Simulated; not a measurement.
# RhCl3: one candidate structure, part 2 of 3

Aim: relax RhCl3 from this start, structure reported for this formula (C2/m, No. 12), and see where it ends.

DFT PBE, scalar-relativistic, plane waves, PAW. The steps go on from the part before.

## 3. Rough relaxation on the coarse mesh

File input.yaml:

```yaml
crystal:
  lattice:
    - [2.975, -5.15, 0.0]
    - [2.975, 5.15, 0.0]
    - [-1.98307, 0.0, 5.69459]
  atoms:
    - { symbol: Rh, position: [0.833, 0.167, 0.0] }
    - { symbol: Rh, position: [0.167, 0.833, 0.0] }
    - { symbol: Cl, position: [0.226, 0.226, 0.219] }
    - { symbol: Cl, position: [0.774, 0.774, 0.781] }
    - { symbol: Cl, position: [0.075, 0.425, 0.781] }
    - { symbol: Cl, position: [0.575, 0.925, 0.219] }
    - { symbol: Cl, position: [0.925, 0.575, 0.219] }
    - { symbol: Cl, position: [0.425, 0.075, 0.781] }
basis:
  ecutwfc: 420
kpoints:
  mp_grid: { grid: [4, 4, 4] }
hamiltonian:
  xc: pbe
scf:
  occupations: { method: gaussian, width: 0.1 }
  lower_state_search: "off"
output:
  forces: true
  stress: true
  eigenvalues: true
relax:
  adjacent_minimum: "off"
  f_tol: 0.04
  max_steps: 70
  cell: { stress_tol: 0.4 }
```

The run is started by

```bash
$ dft run input.yaml --threads 4 --pin off --max-ram 10240MiB --backend cpu --events-out ev --progress --plain --runs-dir out
```

Log:

```text
Warning: RAYON_NUM_THREADS=4 ignored (pool sized by the plan → 4); use --threads N
Engine: dft, x86_64-unknown-linux-gnu
Pseudopotentials: kind: paw
Pseudopotential: Rh, paw, valence charge 17, recommended cutoff 420 eV (normal), Rh.paw
Pseudopotential: Cl, paw, valence charge 7, recommended cutoff 420 eV (normal), Cl.paw
Functional definition: PBE
  parameter kappa = 0.804
  parameter beta = 0.06672455060314922
  exchange = pbe_x(kappa = kappa, mu = beta*pi^2/3)
  correlation = pbe_c(beta = beta)
Crystal: 8 atoms, lattice volume = 174.496 Å³
Basis set: ecut = 420 eV, 3375 PW (Γ), exchange–correlation on 80×80×90 points (8 copies of the dense FFT grid, shifted against one another)
Bands: 46, of which v1, the nominal top of the filled ones, is band 38 counted from 1 (37 counted from 0)
Symmetry: 4 space group operations
Space group: C2/m (ITA 12), of the structure as read, at distance tolerance 5.6e-5 Å
k-points: 24 of 64
Non-local potential: Rh, projectors of the file, l = 0: 3, l = 1: 2, l = 2: 2, l = 3: 1
Non-local potential: Cl, projectors of the file, l = 0: 2, l = 1: 2, l = 2: 2
PAW form: soft (Blöchl's): semilocal exchange-correlation on the pseudo side does not see the compensation charge
PAW one-centre angular grid: Rh, 590 points (default); XC on 64 Gauss nodes
PAW one-centre angular grid: Cl, 110 points (default); XC on 64 Gauss nodes
Initial density: superposition of atomic densities (neutral atoms: chi_scale 0, normalization atom), corrected by the library's trained network
Initial wavefunctions: pseudopotential atomic-orbital guess
Functional: x = pbe(κ = 0.804, μ = 0.2195149727645171), c = pbe(β = 0.06672455060314922)
SCF iter   1: F=—  HF=-19287.577310 eV  |F-HF|=—  |Δ(HF+E_count)|=         —  Δρ=2.50e-3  dr2=9.12e-3  ethr=1.77e-3  ⟨swp⟩=7.8  Hψ=4702  notcnv=0
preconditioner: auto → Resta (q_TF=auto, 2.375 Å⁻¹)  ε∞=5.4  [insulator: Δε(μ)=1.583 eV  Ē_g=10.374 eV  σ=0.100 eV  W_gap=1.00  n_scr=38 (ndim 8)  ℏωp=21.8 eV  f_vac=0.109  D(μ)=0.00/eV (n_scr^D=0)  ε∞_Penn≈5.4]
SCF iter   2: F=—  HF=-19287.576796 eV  |F-HF|=—  |Δ(HF+E_count)|=   5.14e-4  Δρ=1.23e-3  dr2=1.26e-3  ethr=1.20e-5  ⟨swp⟩=2.0  Hψ=2016  notcnv=0
SCF iter   3: F=—  HF=-19287.576984 eV  |F-HF|=—  |Δ(HF+E_count)|=   1.88e-4  Δρ=5.95e-4  dr2=3.99e-4  ethr=1.66e-6  ⟨swp⟩=3.0  Hψ=1909  notcnv=0
SCF iter   4: F=—  HF=-19287.577220 eV  |F-HF|=—  |Δ(HF+E_count)|=   2.36e-4  Δρ=1.24e-4  dr2=2.92e-5  ethr=5.25e-7  ⟨swp⟩=2.0  Hψ=1569  notcnv=0
SCF iter   5: F=—  HF=-19287.577284 eV  |F-HF|=—  |Δ(HF+E_count)|=   6.40e-5  Δρ=4.07e-5  dr2=3.83e-6  ethr=3.84e-8  ⟨swp⟩=2.0  Hψ=1563  notcnv=0
SCF iter   6: F=—  HF=-19287.577288 eV  |F-HF|=—  |Δ(HF+E_count)|=   4.62e-6  Δρ=1.24e-5  dr2=3.03e-7  ethr=5.04e-9  ⟨swp⟩=2.0  Hψ=1676  notcnv=0
SCF iter   7: F=-19287.577289 eV  HF=-19287.577289 eV  |F-HF|=1.45e-8  |Δ(HF+E_count)|=   4.04e-7  Δρ=2.30e-6  dr2=1.25e-8  ethr=1.32e-10  ⟨swp⟩=10.3  Hψ=4595  notcnv=0
SCF 1 converged in 7 iterations: F = -19287.577289 eV  dr2 = 1.25e-8
relax step   1: F+E_penalty+E_count = -19287.57728878 eV  Δ(F+E_penalty+E_count) = +0.000e0 eV  max|allowed force component| = 8.155e-1 eV/Å  Δτ_max = 0.0000 Å  P = +6.577 GPa  Ω = 174.496 Å³  (7 SCF iters, dr2 threshold 1.00e-7 eV, accepted)
Crystal: 8 atoms, lattice volume = 193.220 Å³
Basis set: ecut = 420 eV, 3785 PW (Γ), exchange–correlation on 80×80×90 points (8 copies of the dense FFT grid, shifted against one another)
Initial density: handed on by an earlier stage of this run
Initial wavefunctions: those handed on with the density
iter 1 solved again at ethr=1.51e-4 eV; its pass at ethr=3.10e-3 eV (dr2=1.15e-1 eV) is discarded
SCF iter   1: F=—  HF=-19287.884449 eV  |F-HF|=—  |Δ(HF+E_count)|=         —  Δρ=7.66e-3  dr2=1.09e-1  ethr=1.51e-4  ⟨swp⟩=1.0  Hψ=5061  notcnv=0
preconditioner: auto → Resta (q_TF=auto, 2.335 Å⁻¹)  ε∞=5.3  [insulator: Δε(μ)=1.388 eV  Ē_g=9.967 eV  σ=0.100 eV  W_gap=1.00  n_scr=38 (ndim 8)  ℏωp=20.7 eV  f_vac=0.171  D(μ)=0.00/eV (n_scr^D=0)  ε∞_Penn≈5.3]
SCF iter   2: F=—  HF=-19287.870615 eV  |F-HF|=—  |Δ(HF+E_count)|=   1.38e-2  Δρ=4.59e-3  dr2=2.73e-2  ethr=1.44e-4  ⟨swp⟩=2.0  Hψ=1237  notcnv=0
SCF iter   3: F=—  HF=-19287.867743 eV  |F-HF|=—  |Δ(HF+E_count)|=   2.87e-3  Δρ=1.96e-3  dr2=1.07e-2  ethr=3.59e-5  ⟨swp⟩=2.5  Hψ=1748  notcnv=0
SCF iter   4: F=—  HF=-19287.866590 eV  |F-HF|=—  |Δ(HF+E_count)|=   1.15e-3  Δρ=4.58e-4  dr2=5.64e-4  ethr=1.41e-5  ⟨swp⟩=3.0  Hψ=1666  notcnv=0
SCF iter   5: F=—  HF=-19287.866938 eV  |F-HF|=—  |Δ(HF+E_count)|=   3.48e-4  Δρ=1.19e-4  dr2=3.85e-5  ethr=7.42e-7  ⟨swp⟩=2.2  Hψ=1678  notcnv=0
SCF iter   6: F=—  HF=-19287.867000 eV  |F-HF|=—  |Δ(HF+E_count)|=   6.20e-5  Δρ=3.58e-5  dr2=2.96e-6  ethr=5.06e-8  ⟨swp⟩=2.0  Hψ=1706  notcnv=0
SCF iter   7: F=-19287.867006 eV  HF=-19287.867005 eV  |F-HF|=6.01e-7  |Δ(HF+E_count)|=   5.55e-6  Δρ=1.24e-5  dr2=4.22e-7  ethr=1.05e-9  ⟨swp⟩=9.6  Hψ=4729  notcnv=0
SCF 2 converged in 7 iterations: F = -19287.867006 eV  dr2 = 4.22e-7
relax step   2: F+E_penalty+E_count = -19287.86700588 eV  Δ(F+E_penalty+E_count) = -2.897e-1 eV  max|allowed force component| = 1.577e-1 eV/Å  Δτ_max = 0.0695 Å  P = +0.820 GPa  Ω = 193.220 Å³  energy of the carried Pulay correction = -3.307e-3 eV  (7 SCF iters, dr2 threshold 8.00e-7 eV, accepted)
Crystal: 8 atoms, lattice volume = 195.379 Å³
Basis set: ecut = 420 eV, 3825 PW (Γ), exchange–correlation on 80×80×90 points (8 copies of the dense FFT grid, shifted against one another)
iter 1 solved again at ethr=1.83e-5 eV; its pass at ethr=3.10e-3 eV (dr2=1.39e-2 eV) is discarded
SCF iter   1: F=—  HF=-19287.897342 eV  |F-HF|=—  |Δ(HF+E_count)|=         —  Δρ=4.31e-3  dr2=1.33e-2  ethr=1.83e-5  ⟨swp⟩=2.1  Hψ=5558  notcnv=0
preconditioner: auto → Resta (q_TF=auto, 2.331 Å⁻¹)  ε∞=5.3  [insulator: Δε(μ)=1.451 eV  Ē_g=9.901 eV  σ=0.100 eV  W_gap=1.00  n_scr=38 (ndim 8)  ℏωp=20.6 eV  f_vac=0.170  D(μ)=0.00/eV (n_scr^D=0)  ε∞_Penn≈5.3]
SCF iter   2: F=—  HF=-19287.895270 eV  |F-HF|=—  |Δ(HF+E_count)|=   2.07e-3  Δρ=2.16e-3  dr2=3.24e-3  ethr=1.75e-5  ⟨swp⟩=2.0  Hψ=1689  notcnv=0
SCF iter   3: F=—  HF=-19287.895075 eV  |F-HF|=—  |Δ(HF+E_count)|=   1.95e-4  Δρ=2.48e-4  dr2=1.29e-4  ethr=4.26e-6  ⟨swp⟩=2.1  Hψ=1592  notcnv=0
SCF iter   4: F=—  HF=-19287.895151 eV  |F-HF|=—  |Δ(HF+E_count)|=   7.60e-5  Δρ=6.90e-5  dr2=1.65e-5  ethr=1.70e-7  ⟨swp⟩=2.6  Hψ=1842  notcnv=0
SCF iter   5: F=—  HF=-19287.895162 eV  |F-HF|=—  |Δ(HF+E_count)|=   1.17e-5  Δρ=6.87e-5  dr2=1.41e-5  ethr=2.17e-8  ⟨swp⟩=2.0  Hψ=1680  notcnv=0
SCF iter   6: F=—  HF=-19287.895161 eV  |F-HF|=—  |Δ(HF+E_count)|=   1.16e-6  Δρ=2.24e-5  dr2=1.42e-6  ethr=1.85e-8  ⟨swp⟩=3.0  Hψ=1936  notcnv=0
SCF iter   7: F=-19287.895162 eV  HF=-19287.895162 eV  |F-HF|=8.11e-8  |Δ(HF+E_count)|=   2.83e-7  Δρ=5.89e-6  dr2=7.87e-8  ethr=1.05e-9  ⟨swp⟩=6.8  Hψ=4275  notcnv=0
SCF 3 converged in 7 iterations: F = -19287.895162 eV  dr2 = 7.87e-8
relax step   3: F+E_penalty+E_count = -19287.89516165 eV  Δ(F+E_penalty+E_count) = -2.816e-2 eV  max|allowed force component| = 5.799e-2 eV/Å  Δτ_max = 0.0427 Å  P = -0.054 GPa  Ω = 195.379 Å³  energy of the carried Pulay correction = -3.666e-3 eV  (7 SCF iters, dr2 threshold 8.00e-7 eV, accepted)
Crystal: 8 atoms, lattice volume = 198.426 Å³
Basis set: ecut = 420 eV, 3867 PW (Γ), exchange–correlation on 80×80×90 points (8 copies of the dense FFT grid, shifted against one another)
iter 1 solved again at ethr=6.21e-6 eV; its pass at ethr=3.10e-3 eV (dr2=4.72e-3 eV) is discarded
SCF iter   1: F=—  HF=-19287.900812 eV  |F-HF|=—  |Δ(HF+E_count)|=         —  Δρ=2.00e-3  dr2=4.53e-3  ethr=6.21e-6  ⟨swp⟩=2.0  Hψ=5126  notcnv=0
preconditioner: auto → Resta (q_TF=auto, 2.325 Å⁻¹)  ε∞=5.3  [insulator: Δε(μ)=1.465 eV  Ē_g=9.892 eV  σ=0.100 eV  W_gap=1.00  n_scr=38 (ndim 8)  ℏωp=20.4 eV  f_vac=0.185  D(μ)=0.00/eV (n_scr^D=0)  ε∞_Penn≈5.3]
SCF iter   2: F=—  HF=-19287.900425 eV  |F-HF|=—  |Δ(HF+E_count)|=   3.87e-4  Δρ=1.11e-3  dr2=1.12e-3  ethr=5.96e-6  ⟨swp⟩=2.2  Hψ=1323  notcnv=0
SCF iter   3: F=—  HF=-19287.900402 eV  |F-HF|=—  |Δ(HF+E_count)|=   2.28e-5  Δρ=4.71e-4  dr2=4.53e-4  ethr=1.47e-6  ⟨swp⟩=2.2  Hψ=1711  notcnv=0
SCF iter   4: F=—  HF=-19287.900373 eV  |F-HF|=—  |Δ(HF+E_count)|=   2.95e-5  Δρ=9.06e-5  dr2=3.00e-5  ethr=5.96e-7  ⟨swp⟩=2.2  Hψ=1346  notcnv=0
SCF iter   5: F=—  HF=-19287.900421 eV  |F-HF|=—  |Δ(HF+E_count)|=   4.78e-5  Δρ=3.59e-5  dr2=3.77e-6  ethr=3.95e-8  ⟨swp⟩=2.3  Hψ=1664  notcnv=0
SCF iter   6: F=-19287.900424 eV  HF=-19287.900424 eV  |F-HF|=2.04e-7  |Δ(HF+E_count)|=   3.24e-6  Δρ=7.64e-6  dr2=1.19e-7  ethr=2.77e-10  ⟨swp⟩=5.5  Hψ=5039  notcnv=0
SCF 4 converged in 6 iterations: F = -19287.900424 eV  dr2 = 1.19e-7
relax step   4: F+E_penalty+E_count = -19287.90042406 eV  Δ(F+E_penalty+E_count) = -5.262e-3 eV  max|allowed force component| = 2.263e-2 eV/Å  Δτ_max = 0.0207 Å  P = -0.020 GPa  Ω = 198.426 Å³  energy of the carried Pulay correction = -4.167e-3 eV  (6 SCF iters, dr2 threshold 2.10e-7 eV, accepted)
Crystal: 8 atoms, lattice volume = 201.670 Å³
Basis set: ecut = 420 eV, 3951 PW (Γ), exchange–correlation on 80×80×90 points (8 copies of the dense FFT grid, shifted against one another)
iter 1 solved again at ethr=6.70e-6 eV; its pass at ethr=3.10e-3 eV (dr2=5.09e-3 eV) is discarded
SCF iter   1: F=—  HF=-19287.902353 eV  |F-HF|=—  |Δ(HF+E_count)|=         —  Δρ=2.22e-3  dr2=4.73e-3  ethr=6.70e-6  ⟨swp⟩=2.1  Hψ=5433  notcnv=0
preconditioner: auto → Resta (q_TF=auto, 2.319 Å⁻¹)  ε∞=5.2  [insulator: Δε(μ)=1.481 eV  Ē_g=9.883 eV  σ=0.100 eV  W_gap=1.00  n_scr=38 (ndim 8)  ℏωp=20.3 eV  f_vac=0.198  D(μ)=0.00/eV (n_scr^D=0)  ε∞_Penn≈5.2]
SCF iter   2: F=—  HF=-19287.902120 eV  |F-HF|=—  |Δ(HF+E_count)|=   2.33e-4  Δρ=1.21e-3  dr2=1.21e-3  ethr=6.23e-6  ⟨swp⟩=2.3  Hψ=1387  notcnv=0
SCF iter   3: F=—  HF=-19287.902174 eV  |F-HF|=—  |Δ(HF+E_count)|=   5.36e-5  Δρ=4.95e-4  dr2=5.16e-4  ethr=1.59e-6  ⟨swp⟩=2.5  Hψ=1814  notcnv=0
SCF iter   4: F=—  HF=-19287.902147 eV  |F-HF|=—  |Δ(HF+E_count)|=   2.70e-5  Δρ=9.65e-5  dr2=3.39e-5  ethr=6.79e-7  ⟨swp⟩=2.0  Hψ=1243  notcnv=0
SCF iter   5: F=—  HF=-19287.902153 eV  |F-HF|=—  |Δ(HF+E_count)|=   6.46e-6  Δρ=3.90e-5  dr2=4.71e-6  ethr=4.46e-8  ⟨swp⟩=2.5  Hψ=1700  notcnv=0
SCF iter   6: F=—  HF=-19287.902211 eV  |F-HF|=—  |Δ(HF+E_count)|=   5.82e-5  Δρ=9.29e-6  dr2=1.71e-7  ethr=6.19e-9  ⟨swp⟩=2.0  Hψ=1659  notcnv=0
SCF iter   7: F=—  HF=-19287.902212 eV  |F-HF|=—  |Δ(HF+E_count)|=   2.43e-7  Δρ=3.02e-6  dr2=2.90e-8  ethr=2.25e-10  ⟨swp⟩=2.0  Hψ=1713  notcnv=0
SCF iter   8: F=-19287.902212 eV  HF=-19287.902212 eV  |F-HF|=1.54e-9  |Δ(HF+E_count)|=   3.58e-8  Δρ=1.12e-6  dr2=3.18e-9  ethr=6.74e-12  ⟨swp⟩=7.0  Hψ=4468  notcnv=0
SCF 5 converged in 8 iterations: F = -19287.902212 eV  dr2 = 3.18e-9
relax step   5: F+E_penalty+E_count = -19287.90221174 eV  Δ(F+E_penalty+E_count) = -1.788e-3 eV  max|allowed force component| = 1.229e-2 eV/Å  Δτ_max = 0.0214 Å  P = +0.007 GPa  Ω = 201.670 Å³  energy of the carried Pulay correction = -4.692e-3 eV  (8 SCF iters, accepted)
Basis set: ecut = 420 eV, 3951 PW (Γ), exchange–correlation on 90×90×90 points (8 copies of the dense FFT grid, shifted against one another)
Initial wavefunctions: pseudopotential atomic-orbital guess (no wavefunctions were taken with the density)
iter 1 solved again at ethr=3.65e-7 eV; its pass at ethr=3.10e-3 eV (dr2=2.77e-4 eV) is discarded
SCF iter   1: F=—  HF=-19287.872689 eV  |F-HF|=—  |Δ(HF+E_count)|=         —  Δρ=1.11e-3  dr2=8.19e-5  ethr=3.65e-7  ⟨swp⟩=3.2  Hψ=7445  notcnv=0
preconditioner: auto → Resta (q_TF=auto, 2.319 Å⁻¹)  ε∞=5.2  [insulator: Δε(μ)=1.481 eV  Ē_g=9.879 eV  σ=0.100 eV  W_gap=1.00  n_scr=38 (ndim 8)  ℏωp=20.3 eV  f_vac=0.196  D(μ)=0.00/eV (n_scr^D=0)  ε∞_Penn≈5.2]
SCF iter   2: F=—  HF=-19287.900205 eV  |F-HF|=—  |Δ(HF+E_count)|=   2.75e-2  Δρ=5.59e-4  dr2=2.19e-5  ethr=1.08e-7  ⟨swp⟩=2.0  Hψ=1941  notcnv=0
SCF iter   3: F=—  HF=-19287.911880 eV  |F-HF|=—  |Δ(HF+E_count)|=   1.17e-2  Δρ=1.44e-4  dr2=1.03e-5  ethr=2.89e-8  ⟨swp⟩=2.0  Hψ=1824  notcnv=0
SCF iter   4: F=—  HF=-19287.912591 eV  |F-HF|=—  |Δ(HF+E_count)|=   7.12e-4  Δρ=1.37e-5  dr2=1.43e-7  ethr=1.36e-8  ⟨swp⟩=2.1  Hψ=1660  notcnv=0
SCF iter   5: F=—  HF=-19287.912674 eV  |F-HF|=—  |Δ(HF+E_count)|=   8.31e-5  Δρ=2.88e-6  dr2=2.27e-8  ethr=1.88e-10  ⟨swp⟩=2.0  Hψ=1680  notcnv=0
SCF iter   6: F=-19287.912674 eV  HF=-19287.912674 eV  |F-HF|=1.00e-8  |Δ(HF+E_count)|=   5.68e-8  Δρ=1.00e-6  dr2=4.30e-9  ethr=6.74e-12  ⟨swp⟩=7.7  Hψ=4329  notcnv=0
SCF 6 converged in 6 iterations: F = -19287.912674 eV  dr2 = 4.30e-9
relax step   6: F+E_penalty+E_count = -19287.91267445 eV  Δ(F+E_penalty+E_count) = -1.046e-2 eV  max|allowed force component| = 1.120e-2 eV/Å  Δτ_max = 0.0000 Å  P = +0.083 GPa  Ω = 201.670 Å³  stress off target by 2.41e-1 GPa  SCF on the basis re-selected at this cell (its energy is not comparable with the rows above)  (6 SCF iters)
basis re-selected at this cell: Δ(F+E_penalty+E_count) = -1.046e-2 eV, ΔP = +0.075 GPa vs the last step (what re-selecting the basis moved, of the pressure what is left beyond the Pulay correction that the steps carried, after the strain that the cell walked since its last selection, with what the two solves' SCF thresholds leave and, on support functions, any second-order correction that the steps lacked; it is no measure of the basis error at this ecutwfc). The dense FFT grid was sized anew with the basis: this SCF ran on 45×45×45 points, the steps before it on 40×40×45, so part of this shift can come from that change (see relax.cell in the input reference). This SCF's stress stands 2.41e-1 GPa from its target on what of the cell is left free (relax.cell.stress_tol is 4.00e-1 GPa) and its largest allowed force component is 1.12e-2 eV/Å (relax.f_tol is 4.00e-2 eV/Å): within both
SCF converged after 6 iterations
Free energy (F): -19287.912674 eV
Harris-Foulkes:  -19287.912674 eV  (|F-HF|=1.00e-8)
Internal energy: -19287.912674 eV  (E = F + TS)
E sigma→0 (E₀):  -19287.912674 eV
Fermi energy:    4.617221 eV
--- Per-component energies (eV) ---
  E_band       = -883.161698
  E_kinetic    = 2107.596885
  E_local      = -9625.300854  (includes V_loc(G=0)·N_el)
  E_nonlocal   = 881.847220
  E_hartree    = 3779.635705
  E_xc         = -1081.526204
  E_vxc        = -1282.599897  (∫ρ·V_xc dr)
  E_paw        = -11129.865774  (= ΣΔE_a)
  E_vpaw       = -523.977284  (= ΣTr[D̂ρ^β])
  E_aug_tail   = 0.002278  (compensation charges beyond the density's cutoff)
  E_ewald      = -4220.301931
  E_smearing   = -0.000000  (= −TS)
  E_closure    = -0.000000  (closes the sum)
  Σ components = -19287.912674   (vs F -19287.912674, Δ=0.00e0)
--- Forces (eV/Å), atoms counted from 1 ---
  atom   1  Rh    -0.00000000     0.00247491     0.00000000
  atom   2  Rh     0.00000000    -0.00247491     0.00000000
  atom   3  Cl     0.00230361     0.00000000     0.01120133
  atom   4  Cl    -0.00230361    -0.00000000    -0.01120133
  atom   5  Cl    -0.00278567    -0.00160642    -0.00496874
  atom   6  Cl     0.00278567    -0.00160642     0.00496874
  atom   7  Cl     0.00278567     0.00160642     0.00496874
  atom   8  Cl    -0.00278567     0.00160642    -0.00496874
  max |Σ_I F_I| component: 4.34e-19 eV/Å
--- Stress (GPa, compression-positive) ---
       -0.009037       0.000000       0.033543
        0.000000       0.019888      -0.000000
        0.033543      -0.000000       0.236894
  P = ⅓ Tr σ = 0.0826 GPa (0.826 kbar)
--- Band table (eV; the first three rows and the last of 24) ---
  k-point 0: bands = ["-74.3715", "-74.3702", "-42.2859", "-42.2858", "-42.2689", "-42.2689", "-42.2349", "-42.2303", "-11.7243", "-10.7684", "-10.7503", "-10.7501", "-10.7341", "-10.7332", "-1.3433", "-1.2415", "-0.9303", "-0.9159", "-0.8063", "-0.7654", "-0.5274", "-0.5143", "0.2172", "0.2896", "0.2971", "0.5978", "1.6082", "1.9642", "1.9889", "2.1952", "2.2109", "2.2239", "2.6879", "3.1611", "3.2094", "3.3662", "3.5878", "3.6124", "5.4866", "5.5506", "5.8298", "5.8560", "9.4886", "11.1458", "11.8392", "12.6495"]
  k-point 1: bands = ["-74.3715", "-74.3702", "-42.2859", "-42.2858", "-42.2689", "-42.2689", "-42.2349", "-42.2303", "-11.7044", "-10.7967", "-10.7502", "-10.7498", "-10.7344", "-10.7335", "-1.3437", "-1.0983", "-0.9215", "-0.9212", "-0.7856", "-0.7849", "-0.5195", "-0.5164", "0.1641", "0.2794", "0.3446", "0.6111", "1.5593", "1.8879", "1.9788", "2.0105", "2.2025", "2.2028", "2.6882", "3.1857", "3.1858", "3.4563", "3.5992", "3.5995", "5.5170", "5.5195", "5.8530", "5.8533", "10.0165", "11.1906", "11.7994", "12.7616"]
  k-point 2: bands = ["-74.3716", "-74.3702", "-42.2859", "-42.2858", "-42.2689", "-42.2689", "-42.2349", "-42.2303", "-11.6832", "-10.8263", "-10.7503", "-10.7495", "-10.7343", "-10.7339", "-1.3420", "-0.9312", "-0.9267", "-0.9099", "-0.8074", "-0.7636", "-0.5324", "-0.5136", "0.2155", "0.2872", "0.2956", "0.5979", "1.4235", "1.7404", "1.9752", "1.9888", "2.1932", "2.1961", "2.6880", "3.1639", "3.2133", "3.5168", "3.5834", "3.6089", "5.4931", "5.5464", "5.8497", "5.8723", "11.0085", "11.1296", "11.8632", "12.0787"]
  k-point 23: bands = ["-74.3711", "-74.3706", "-42.2870", "-42.2813", "-42.2734", "-42.2678", "-42.2333", "-42.2318", "-11.3440", "-11.0976", "-10.8372", "-10.7915", "-10.7379", "-10.7297", "-1.4230", "-1.1494", "-1.1457", "-1.0069", "-0.7445", "-0.5727", "-0.3610", "0.1881", "0.2518", "0.2694", "0.5236", "0.6199", "1.3229", "1.4784", "1.7195", "1.8034", "2.1811", "2.2583", "2.7205", "3.0962", "3.2786", "3.5436", "3.7166", "3.7707", "5.3584", "5.5348", "5.6589", "5.7152", "11.5873", "11.6581", "11.8184", "12.1800"]
--- Relaxed structure (5 steps of the walk, 5 accepted, 1 SCFs on fresh bases) ---
  F+E_penalty+E_count = -19287.91267445 eV   max|allowed force component| = 1.120e-2 eV/Å   (the final SCF, on the basis selected at the relaxed cell)
  cell:  # Å, volume = 201.6704 Å³
    - [3.0410341187687617, -5.266039777542756, 0.006991914006976126]
    - [3.0410341187687617, 5.266039777542756, 0.006991914006975764]
    - [-2.0137033433014397, -1.9897089842433948e-16, 6.291980176000952]
  atoms:
    - { symbol: Rh, position: [0.83333603630527, 0.16666396369472988, -2.168404344971009e-19] }
    - { symbol: Rh, position: [0.16666396369472986, 0.83333603630527, 2.168404344971009e-19] }
    - { symbol: Cl, position: [0.21409077411616345, 0.21409077411616345, 0.20736713813685123] }
    - { symbol: Cl, position: [0.7859092258838364, 0.7859092258838364, 0.7926328618631485] }
    - { symbol: Cl, position: [0.07805626905099736, 0.4320075997984335, 0.7928210314622972] }
    - { symbol: Cl, position: [0.5679924002015665, 0.9219437309490027, 0.20717896853770268] }
    - { symbol: Cl, position: [0.9219437309490027, 0.5679924002015665, 0.20717896853770268] }
    - { symbol: Cl, position: [0.4320075997984335, 0.0780562690509973, 0.7928210314622972] }
```

Wall time 10 s (4 threads of Intel Xeon 6975P-C (Granite Rapids), shared host); peak memory 0.71 GiB.

The steps of the relaxation:

| step | E - E(step 1) (eV/cell) | largest force component (eV/Å) | pressure (GPa) | volume (Å³) |
| --- | --- | --- | --- | --- |
| 1 | 0.0000 | 0.8155 | 6.58 | 174.50 |
| 2 | -0.2897 | 0.1577 | 0.82 | 193.22 |
| 3 | -0.3179 | 0.0580 | -0.05 | 195.38 |
| 4 | -0.3231 | 0.0226 | -0.02 | 198.43 |
| 5 | -0.3249 | 0.0123 | 0.01 | 201.67 |
| 6 | -0.3354 | 0.0112 | 0.08 | 201.67 |

Step 1 is the start. Step 6 repeats the geometry before it on a plane-wave basis chosen anew for that cell, so its energy need not be comparable with the rows above.

Lengths and angles in the start's conventional setting:

|  | before | after | change |
| --- | --- | --- | --- |
| a (Å) | 5.950 | 6.082 | +2.2 % |
| b (Å) | 10.300 | 10.532 | +2.3 % |
| c (Å) | 6.030 | 6.606 | +9.6 % |
| β (°) | 109.20 | 107.62 | -1.5 % |
| volume (Å³/atom) | 21.81 | 25.21 | +15.6 % |
| shortest distance (Å) | 2.292 | 2.360 | +3.0 % |
| space group (0.01 Å) | C2/m | C2/m | same |

The end holds layers, chains or molecules that no bond joins, and this functional has no dispersion term, so the space between them comes out too large.

The run keeps the 4 symmetry operations of the start, so it could not have lowered the symmetry.

(Continued in part 3 of 3.)
